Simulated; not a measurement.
# GaN: response to strain

Aim: deform GaN (equal xx and yy strain of +2 %) and compute stress, forces and field gradients with LAPW, PAW and all-electron datasets made for the crystal.

Computed with an electronic-structure code (DFT PBE, scalar-relativistic, unless a step's input says otherwise).

### Step 1. The starting structure

Symmetry: Fm-3m, No. 225, cubic system. Conventional cell: a = 3.985 Å, b = 3.985 Å, c = 3.985 Å, α = 90.00°, β = 90.00°, γ = 90.00°. Ga (site symmetry m-3m) is surrounded by 6 N at 1.99 Å. N (site symmetry m-3m) has 6 Ga at 1.99 Å as nearest neighbours.

Structure file:

```
Ga N
1.0
     0.00000    1.99250    1.99250
     1.99250    0.00000    1.99250
     1.99250    1.99250    0.00000
Ga N
1 1
Direct
  0.50000 0.50000 0.50000
  0.00000 0.00000 0.00000
```

Atoms are numbered in the order of the input: Ga1, N2.

### Step 2. After the deformation

Space group Fm-3m before, I4/mmm after.

### Step 3. All-electron LAPW

input.yaml

```yaml
crystal:
  lattice:
    - [0.0, 2.03235, 1.9925]
    - [2.03235, 0.0, 1.9925]
    - [2.03235, 2.03235, 0.0]
  atoms:
    - { symbol: Ga, position: [0.5, 0.5, 0.5] }
    - { symbol: "N", position: [0.0, 0.0, 0.0] }
kpoints:
  mp_grid: { grid: [13, 13, 13] }
  band_path:
    path:
      - [0.0, 0.0, 0.0]
      - [0.0, 0.5, 0.5]
      - [0.25, 0.75, 0.5]
      - [0.0, 0.5, 0.0]
      - [0.0, 0.0, 0.0]
      - [0.5, 0.5, 0.0]
      - [0.38005, 0.61995, 0.0]
      - [-0.38005, 0.38005, 0.0]
      - [0.0, 0.0, 0.0]
    npoints: 5
scf:
  occupations: { method: fermi_dirac, width: 0.02 }
hamiltonian:
  xc: pbe
  pseudopotentials: { kind: all_electron, lapw: { basis_error: 0.001 } }
output:
  forces: true
  stress: true
  eigenvalues: true
```

The run is started by

```sh
dft run input.yaml --threads 1 --pin off --max-ram 3072MiB --backend cpu --events-out ev --progress --plain --runs-dir out
```

What it wrote, cut to the lines that bear on the results:

```text
LAPW: plane waves up to 10.288 Å⁻¹, error target 1.0e-3 eV per atom; small_component_spin mean_spin; N in spheres of 0.877 Å, 7 of its electrons in bands, Dirac shells []; Ga in spheres of 1.115 Å, 21 of its electrons in bands, Dirac shells []
[...]
Pseudopotentials: kind: all_electron
Pseudopotential: Ga, LAPW, valence charge 21, Koelling and Harmon's equation, gaussian nucleus
Pseudopotential: N, LAPW, valence charge 7, Koelling and Harmon's equation, gaussian nucleus
Functional definition: PBE
[...]
Crystal: 2 atoms, lattice volume = 16.460 Å³
Basis set: ecut = 403.23435569420195 eV, 323 PW (Γ), exchange–correlation at level 2
Bands: 18, of which v1, the nominal top of the filled ones, is band 14 counted from 1 (13 counted from 0)
Symmetry: 16 space group operations
Space group: I4/mmm (ITA 139), of the structure as read, at distance tolerance 2.5e-5 Å
k-points: 196 of 2197
[...]
SCF iter   1: F=—  HF=-54391.505483 eV  |F-HF|=—  |Δ(HF+E_count)|=         —  Δρ=1.57e-1  dr2=4.30e0  ethr=1.54e-2  ⟨swp⟩=2.0  Hψ=22798  notcnv=0
[...]
the basis was enlarged: its passes take 151.3 KiB over the memory plan, 1 of 1 planned eigensolver slots
[...]
SCF iter   7: F=-54389.506179 eV  HF=-54389.506179 eV  |F-HF|=7.00e-9  |Δ(HF+E_count)|=   1.05e-6  Δρ=1.57e-5  dr2=1.82e-8  ethr=5.26e-9  ⟨swp⟩=3.0  Hψ=10299  notcnv=0
[...]
NSCF: frozen V_eff on 41 k-points
SCF converged after 7 iterations
Free energy (F): -54389.506179 eV
[...]
E sigma→0 (E₀):  -54389.506179 eV
Fermi energy:    18.994540 eV
[...]
--- Forces (eV/Å), atoms counted from 1 ---
  atom   1  Ga     0.00000000     0.00000000     0.00000000
  atom   2  N     -0.00000000     0.00000000     0.00000000
[...]
--- Stress (GPa, compression-positive) ---
       48.421514       0.000000       0.000000
        0.000000      48.421514       0.000000
        0.000000       0.000000      57.052981
  P = ⅓ Tr σ = 51.2987 GPa (512.987 kbar)
--- Band table (eV; the first three rows and the last of 196) ---
  k-point 0: bands = ["-356.7455", "-124.5097", "-75.2673", "-75.2673", "-75.2475", "-0.5479", "4.1198", "4.1198", "4.1401", "4.2464", "4.2778", "17.4087", "17.5959", "17.5959", "22.1574", "33.5739", "33.5739", "33.7309"]
[...]
```

Wall time 24 s (1 thread of Arm Neoverse V2, shared host); peak memory 0.54 GiB.

This run gives: pressure 51.30 GPa; gap 1.36 eV.

### Step 4. Frozen-core PAW

input.yaml

```yaml
crystal:
  lattice:
    - [0.0, 2.03235, 1.9925]
    - [2.03235, 0.0, 1.9925]
    - [2.03235, 2.03235, 0.0]
  atoms:
    - { symbol: Ga, position: [0.5, 0.5, 0.5] }
    - { symbol: "N", position: [0.0, 0.0, 0.0] }
kpoints:
  mp_grid: { grid: [13, 13, 13] }
scf:
  occupations: { method: fermi_dirac, width: 0.02 }
hamiltonian:
  xc: pbe
  pseudopotentials: { kind: paw }
output:
  forces: true
  stress: true
  eigenvalues: true
  efg: { contact_densities: true }
  write_density: true
  write_potential: true
  elf: true
  volumetric_format: npy
```

The run is started by

```sh
dft run input.yaml --threads 1 --pin off --max-ram 3072MiB --backend cpu --events-out ev --progress --plain --runs-dir out
```

What it wrote, cut to the lines that bear on the results:

```text
[...]
Pseudopotentials: kind: paw
Pseudopotential: Ga, paw, valence charge 13, recommended cutoff 420 eV (normal)
Pseudopotential: N, paw, valence charge 5, recommended cutoff 420 eV (normal)
[... 1 set-up line as earlier in the session ...]
[...]
Crystal: 2 atoms, lattice volume = 16.460 Å³
Basis set: ecut = 420 eV, 331 PW (Γ), exchange–correlation on 40×40×40 points (8 copies of the dense FFT grid, shifted against one another)
Bands: 13, of which v1, the nominal top of the filled ones, is band 9 counted from 1 (8 counted from 0)
[... 2 set-up lines as earlier in the session ...]
k-points: 196 of 2197
[...]
SCF iter   1: F=—  HF=-4166.550376 eV  |F-HF|=—  |Δ(HF+E_count)|=         —  Δρ=2.96e-3  dr2=1.04e-3  ethr=1.77e-3  ⟨swp⟩=4.5  Hψ=12960  notcnv=0
[...]
Fermi energy:    16.549713 eV
[...]
--- Forces (eV/Å), atoms counted from 1 ---
  atom   1  Ga     0.00000000    -0.00000000     0.00000000
  atom   2  N     -0.00000000     0.00000000     0.00000000
[...]
--- Stress (GPa, compression-positive) ---
       48.400446       0.000000       0.000000
        0.000000      48.400446       0.000000
        0.000000       0.000000      57.071620
  P = ⅓ Tr σ = 51.2908 GPa (512.908 kbar)
--- PAW observables at the nuclei: V_zz in 10²¹ V/m², potentials from the cell's mean, atoms counted from 1 ---
  atom   1  Ga V_zz =    -2.000594   η = 0.0000   by run symmetry: allowed
            electrostatic potential = -4140.826145 V   contact ρ = 187389.272467 e/Å³
  atom   2  N  V_zz =    +0.096366   η = 0.0000   by run symmetry: allowed
            electrostatic potential = -525.081511 V   contact ρ = 1414.079145 e/Å³
--- Band table (eV; the first three rows and the last of 196) ---
  k-point 0: bands = ["-2.9929", "1.6958", "1.6958", "1.7153", "1.8206", "1.8531", "14.9598", "15.1466", "15.1466", "19.6882", "31.1421", "31.1421", "31.2982"]
[...]
```

Wall time 3.7 s (1 thread of Arm Neoverse V2, shared host); peak memory 0.37 GiB.

In short: pressure 51.29 GPa; gap on the k mesh 1.47 eV (an odd mesh misses the zone boundary); Vzz Ga1 -2.00 (η = 0.00), N2 0.10 (η = 0.00) (10²¹ V/m²).

The fields are shown in the conventional cell of this run's space group, carried over from its grid by interpolation.

Density in a lattice plane of the grid's cell (edges 2.87 and 3.98 Å, at 0.000 of the third edge), which holds Ga and N.

Ten even steps from ' ' (0.11 e/Å³) to '@' (43.50 e/Å³):
```
                                    
                                    
                                    
                                    
                                    
                                    
                                    
::..                              ..
##++::..                      ..::++
@@%%==..                      ..==%%
##++::..                      ..::++
::..                              ..
                                    
                                    
                                    
                                    
                                    
                                    
                                    
                                    
```
Columns run along the first of these edges and rows up along the second, over one cell in 18 and 20 even steps from the bottom left corner. Atoms in the plane (fractional): Ga at (0.00, 0.50), N at (0.00, 0.00).

ELF in the same plane.

Ten even steps from '0' (0.01) to '9' (0.82):
```
236998642124689963
789998531113589998
999986421012468999
988754210001245788
444332100000123344
222211100000111222
111221110001112211
000122111111122100
000012111111121000
300012111111121000
000012111111121000
000122111111122100
111221110001112211
222211100000111222
444332100000123344
988754210001245788
999986421012468999
789998531113589998
236998642124689963
015899742124799851
```
Columns run along the first of these edges and rows up along the second, over one cell in 18 and 20 even steps from the bottom left corner. Atoms in the plane (fractional): Ga at (0.00, 0.50), N at (0.00, 0.00).

Both are smooth fields of the valence electrons: close to the nuclei they are not physical.

Maxima of ELF outside the ion cores: 0.82 in the shell around N, 0.6 Å from N.

### Step 5. All-electron PAW on datasets made for the crystal

input.yaml, as its differences from that of step 4:

```diff
@@ -14,3 +14,3 @@
   xc: pbe
-  pseudopotentials: { kind: paw }
+  pseudopotentials: { kind: all_electron, datasets: crystal }
 output:
@@ -20,5 +20 @@
   efg: { contact_densities: true }
-  write_density: true
-  write_potential: true
-  elf: true
-  volumetric_format: npy
```

The run is started by

```sh
dft run input.yaml --threads 1 --pin off --max-ram 3072MiB --backend cpu --events-out ev --progress --plain --runs-dir out
```

What it wrote, cut to the lines that bear on the results:

```text
[...]
[... 1 set-up line as earlier in the session ...]
Pseudopotential: Ga, paw, valence charge 21, recommended cutoff 460 eV (normal), Koelling and Harmon's equation, gaussian nucleus
Pseudopotential: N, paw, valence charge 5, recommended cutoff 460 eV (normal), Koelling and Harmon's equation, gaussian nucleus
[... 1 set-up line as earlier in the session ...]
[...]
Crystal: 2 atoms, lattice volume = 16.460 Å³
Basis set: ecut = 460 eV, 339 PW (Γ), exchange–correlation on 40×40×48 points (8 copies of the dense FFT grid, shifted against one another)
Bands: 13, of which v1, the nominal top of the filled ones, is band 9 counted from 1 (8 counted from 0)
[... 2 set-up lines as earlier in the session ...]
k-points: 196 of 2197
[...]
  atom   1  Ga     0.00000000     0.00000000    -0.00000000
  atom   2  N     -0.00000000    -0.00000000    -0.00000000
[...]
--- Stress (GPa, compression-positive) ---
       48.418760       0.000000       0.000000
        0.000000      48.418760       0.000000
        0.000000       0.000000      57.047101
  P = ⅓ Tr σ = 51.2949 GPa (512.949 kbar)
  It holds what live shells' own plane waves past their cutoff add
--- PAW observables at the nuclei: V_zz in 10²¹ V/m², potentials from the cell's mean, atoms counted from 1 ---
  atom   1  Ga V_zz =    -2.004854   η = 0.0000   by run symmetry: allowed
            electrostatic potential = -4140.540422 V   contact ρ = 187458.890841 e/Å³
  atom   2  N  V_zz =    +0.089180   η = 0.0000   by run symmetry: allowed
            electrostatic potential = -525.091273 V   contact ρ = 1414.321282 e/Å³
--- Band table (eV; the first three rows and the last of 196) ---
  k-point 0: bands = ["-0.5479", "4.1198", "4.1198", "4.1406", "4.2467", "4.2775", "17.4086", "17.5959", "17.5959", "22.1575", "33.5739"]
[...]
```

It took 14 s on 1 thread of Arm Neoverse V2, shared host; peak memory 0.66 GiB.

This run gives: pressure 51.29 GPa; gap on the k mesh 1.48 eV (an odd mesh misses the zone boundary); Vzz Ga1 -2.00 (η = 0.00), N2 0.09 (η = 0.00) (10²¹ V/m²).

### Step 6. Side by side

Stress (GPa, compression positive):

```csv
method,xx,yy,zz,yz,xz,xy
LAPW,48.42,48.42,57.05,0.00,0.00,0.00
PAW,48.40,48.40,57.07,0.00,0.00,0.00
crystal datasets,48.42,48.42,57.05,0.00,0.00,0.00
```

```
          method  pressure (GPa)  gap on the k mesh (eV)  Vzz Ga1 (10²¹ V/m²)  Vzz N2 (10²¹ V/m²)  SCF cycles, all passes
            LAPW           51.30                    1.48                    –                   –                       7
             PAW           51.29                    1.47                -2.00                0.10                       6
crystal datasets           51.29                    1.48                -2.00                0.09                       8
```

### Step 7. What came out

| quantity | value |
| --- | --- |
| pressure | LAPW 51.30, PAW 51.29, crystal datasets 51.29 GPa |
| largest shear or deviatoric stress (LAPW) | 5.75 GPa |

The largest part of the stress beyond the pressure is 5.75 GPa in size, in the zz component; the atoms are carried along and not relaxed. No run of the undeformed cell stands beside it, so the pressure holds what the given cell had before the change. PAW: stress within 0.02 GPa of LAPW. Crystal datasets: stress within 0.01 GPa of LAPW.
